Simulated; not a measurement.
# C2H8Si2: trial inputs and their diagnosis

Aim: try 3 inputs for C2H8Si2 as typed, read how each ends, and find what has to change.

Method: the settings change from run to run; program: unnamed code, Gaussian basis.

## (1) The molecule

The geometry comes from an earlier relaxation with PBE0-D4 in a triple-zeta def2 set; it is a stationary point, not always the lowest conformer.

12 atoms, charge 0, spin multiplicity 1.

Atoms are counted from 1 here; the program's logs count them from 0.

Bond lengths: C1–C2 1.553 Å, C1–Si4 1.907 Å, C1–H5 1.095 Å, C1–H6 1.092 Å, C2–Si3 1.907 Å, C2–H7 1.095 Å, C2–H8 1.092 Å, Si3–Si4 2.326 Å, Si3–H9 1.489 Å, Si3–H10 1.490 Å, Si4–H11 1.489 Å, Si4–H12 1.490 Å. Angles: C2–C1–Si4 98.5°, C2–C1–H5 110.0°, C2–C1–H6 114.4°, Si4–C1–H5 108.2°, Si4–C1–H6 118.0°, H5–C1–H6 107.4°, C1–C2–Si3 98.5°, C1–C2–H7 110.0°, C1–C2–H8 114.4°, Si3–C2–H7 108.2°, Si3–C2–H8 118.0°, H7–C2–H8 107.4°, C2–Si3–Si4 76.2°, C2–Si3–H9 118.0°, C2–Si3–H10 111.6°, Si4–Si3–H9 125.6°, Si4–Si3–H10 113.4°, H9–Si3–H10 108.6° and more.

## (2) Try 1

Input file in.yaml:

```yaml
crystal:
  periodic: [false, false, false]
  atoms:
    - {symbol: C, position_ang: [-1.948957, 1.041474, -1.380513]}
    - {symbol: C, position_ang: [-0.373939, 2.152004, 1.440004]}
    - {symbol: Si, position_ang: [2.982653, -0.362564, 1.308730]}
    - {symbol: Si, position_ang: [-0.567098, -2.920291, -1.344791]}
    - {symbol: H, position_ang: [-1.035917, 2.138350, -3.320560]}
    - {symbol: H, position_ang: [-4.323777, 1.406393, -1.400319]}
    - {symbol: H, position_ang: [-1.668258, 1.576304, 3.387792]}
    - {symbol: H, position_ang: [-0.002367, 4.525106, 1.500370]}
    - {symbol: H, position_ang: [4.299477, -1.321863, 4.149884]}
    - {symbol: H, position_ang: [5.356798, 0.893921, -0.571193]}
    - {symbol: H, position_ang: [-0.092989, -4.411866, -4.221736]}
    - {symbol: H, position_ang: [-2.456225, -4.837972, 0.526913]}
basis:
  gaussian: {orbitals: def2-mTZVPP}
hamiltonian: {xc: {name: BLYP}}
```

Run with:

```console
> dft run in.yaml --threads 4 --pin off --events-out ev --progress --plain --max-ram 10444MiB
```

The log of the run:

```text
Functional definition: BLYP
  name "BLYP"
  cite "Becke, Phys. Rev. A 38, 3098 (1988) doi:10.1103/PhysRevA.38.3098"
  cite "Lee, Yang & Parr, Phys. Rev. B 37, 785 (1988) doi:10.1103/PhysRevB.37.785"
  parameter beta = 0.0042
  parameter a = 0.04918
  parameter b = 0.132
  parameter c = 0.2533
  parameter d = 0.349
  exchange = b88_x(beta = beta)
  correlation = lyp_c(a = a, b = b, c = c, d = d)
1320 factors; their error is unknown
mean field evaluation 1: about -17867.9944 eV, gradient 1.1e2 eV
mean field evaluation 2: about -17339.0338 eV, gradient 1.6e2 eV
mean field evaluation 4: about -17403.3841 eV, gradient 2.1e2 eV
mean field evaluation 8: about -17916.2137 eV, gradient 2.8e0 eV
mean field evaluation 16: about -17916.5102 eV, gradient 6.2e-5 eV
mean field evaluation 32: about -17905.6873 eV, gradient 3.6e1 eV
mean field evaluation 64: about -17914.9241 eV, gradient 1.5e1 eV
mean field evaluation 96: about -17915.9398 eV, gradient 3.7e0 eV
mean field evaluation 128: about -17916.1625 eV, gradient 3.8e0 eV
mean field -17916.51021220 eV, -658.4196060516 hartree, gradient 3.0e-6 eV, S^2 0.000000; 10 other end points of the search recorded, 0 dependent functions left out
reference -17916.51085402 eV, -658.4196296380 hartree; 24, 24 occupied and 108, 108 virtual orbitals, 1320 factors
Total energy: -17916.51085402 eV, -658.4196296380 hartree
```

Wall time 5.5 s (4 threads of AMD EPYC 7R13, shared host).

Diagnosis: The run converged, but a converged run isn't a right one. The geometry is stretched to more than twice its size. The shortest distance is 2.40 Å (C2–H8), against 1.09 Å in the relaxed molecule. Its energy is no property of the relaxed molecule. To mend it, use the relaxed coordinates.

## (3) Try 2

Input file in.yaml:

```yaml
crystal:
  periodic: [true, true, true]
  atoms:
    - {symbol: C, position_ang: [-0.916970, 0.419679, -0.735225]}
    - {symbol: C, position_ang: [-0.068777, 1.045531, 0.422272]}
    - {symbol: Si, position_ang: [1.453426, 0.058636, 0.545529]}
    - {symbol: Si, position_ang: [-0.309599, -1.336973, -0.655264]}
    - {symbol: H, position_ang: [-0.344401, 0.994106, -1.351145]}
    - {symbol: H, position_ang: [-2.105013, 0.865651, -0.650096]}
    - {symbol: H, position_ang: [-0.817493, 0.723953, 1.559720]}
    - {symbol: H, position_ang: [-0.345025, 1.811857, 1.044953]}
    - {symbol: H, position_ang: [1.751416, -0.663924, 1.830003]}
    - {symbol: H, position_ang: [2.462910, 0.182142, -0.134136]}
    - {symbol: H, position_ang: [0.003984, -2.125050, -1.991730]}
    - {symbol: H, position_ang: [-1.040869, -2.274767, 0.401953]}
basis:
  gaussian: {orbitals: "6-31G*"}
hamiltonian: {xc: {name: revPBE0}, dispersion: d3bj, pseudopotentials: {relativity: none}}
```

The command is unchanged.

The log of the run:

```text
Error: YAML parse error: error: line 2 column 3: crystal: missing field `lattice` (a structure is typed as `lattice` and `atoms`, a molecule's as `atoms` in Å alone, or read from a run's directory, `checkpoint`)
 --> <input>:2:3
  |
1 | crystal:
2 |   periodic: [true, true, true]
  |   ^ crystal: missing field `lattice` (a structure is typed as `lattice` and `atoms`, a molecule's as `atoms` in Å alone, or read from a run's directory, `checkpoint`)
3 |   atoms:
4 |     - {symbol: C, position_ang: [-0.916970, 0.419679, -0.735225]}
  |
```

Run time: 0.05 s. Hardware: 4 threads of AMD EPYC 7R13, shared host.

Diagnosis: The program refused the input. The molecule is marked periodic without a cell. Its coordinates are also moved off the relaxed structure (shortest distance 1.02 Å, against 1.09 Å), and have to be restored too. To mend it, set periodic to false, or give a lattice.

## (4) Try 3

Input file in.yaml:

```yaml
crystal:
  periodic: [false, false, false]
  atoms:
    - {symbol: C, position_ang: [-0.940947, 0.435598, -0.700947]}
    - {symbol: C, position_ang: [-0.221798, 1.027922, 0.714456]}
    - {symbol: Si, position_ang: [1.442424, -0.155870, 0.697006]}
    - {symbol: Si, position_ang: [-0.376756, -1.409060, -0.497939]}
    - {symbol: H, position_ang: [-0.539515, 1.109700, -1.655335]}
    - {symbol: H, position_ang: [-2.149145, 0.770914, -0.670280]}
    - {symbol: H, position_ang: [-0.860232, 0.709373, 1.567140]}
    - {symbol: H, position_ang: [-0.060537, 1.980568, 0.759653]}
    - {symbol: H, position_ang: [2.078147, -0.543228, 1.839531]}
    - {symbol: H, position_ang: [2.281067, 0.255099, -0.100130]}
    - {symbol: H, position_ang: [-0.186997, -2.086149, -2.045604]}
    - {symbol: H, position_ang: [-1.149639, -2.098229, 0.137407]}
basis:
  gaussian: {orbitals: STO-3G}
magnetization: {spin_polarized: true, initial_magnetization: 0}
hamiltonian: {xc: {name: revPBE}}
scf: {lower_state_search: off}
relax: {f_tol: 0.0001, max_steps: 1}
output: {forces: true}
```

Launched as before.

The log of the run:

```text
Functional definition: revPBE
  name "revPBE"
  cite "Zhang & Yang, Phys. Rev. Lett. 80, 890 (1998) doi:10.1103/PhysRevLett.80.890"
  cite "Perdew, Burke & Ernzerhof, Phys. Rev. Lett. 77, 3865 (1996) doi:10.1103/PhysRevLett.77.3865"
  parameter kappa = 1.245
  parameter beta = 0.06672455060314922
  exchange = pbe_x(kappa = kappa, mu = beta*pi^2/3)
  correlation = pbe_c(beta = beta)
these checks for a lower state are left out or cut short: stability, starts, cluster_reference, orbital_swaps, neighbouring_geometries, increment
493 factors; integrals over basis functions are off by at most 1.2e-5 eV
mean field evaluation 1: about -17741.8194 eV, gradient 1.5e1 eV
mean field evaluation 2: about -17741.1860 eV, gradient 1.7e1 eV
mean field evaluation 4: about -17743.3493 eV, gradient 7.1e-1 eV
mean field evaluation 8: about -17743.2356 eV, gradient 3.3e-2 eV
mean field evaluation 16: about -17743.2356 eV, gradient 1.5e-6 eV
mean field -17743.23561688 eV, -652.0518821232 hartree, gradient 1.5e-6 eV, S^2 0.000000; 0 other end points of the search recorded, 0 dependent functions left out
the calculation of the forces begins
reference -17743.23564624 eV, -652.0518832023 hartree; 24, 24 occupied and 12, 12 virtual orbitals, 493 factors
relax step   1: F+E_penalty+E_count = -17743.23561688 eV  Δ(F+E_penalty+E_count) = +0.000e0 eV  max|allowed force component| = 1.134e1 eV/Å  Δτ_max = 0.0000 Å  (13 SCF iters, accepted)
Error: geometry relaxation did not converge after 1 steps: max|allowed force component| = 1.13e1 eV/Å (threshold 1.0e-4). Raise `relax.max_steps` over both its present limit and 1, loosen `relax.f_tol`, or start from a geometry closer to equilibrium. Where this run's directory can be resumed (`checkpoint.write`), a resume goes on for up to `relax.max_steps` more
```

Run time: 0.8 s. Hardware: 4 threads of AMD EPYC 7R13, shared host.

What is wrong: It stopped unconverged. The relaxation is allowed too few steps for its threshold. The start was also shaken off the relaxed geometry, so there is far to go. Fix: raise relax.max_steps.

## (5) Summary

```tsv
try	level	ended	cause	time
1	BLYP/def2-mTZVPP	converged	the geometry is stretched to more than twice its size	5.5 s
2	revPBE0/6-31G*	refused	the molecule is marked periodic without a cell	0.05 s
3	revPBE/STO-3G	not converged	the relaxation is allowed too few steps for its threshold	0.8 s
```

**Reading.** 1 converged, 1 refused, 1 not converged. A refusal costs next to no computing time. The dangerous case is the input that converges on a wrong geometry, charge, spin, basis or grid: often only a look at the input shows it.
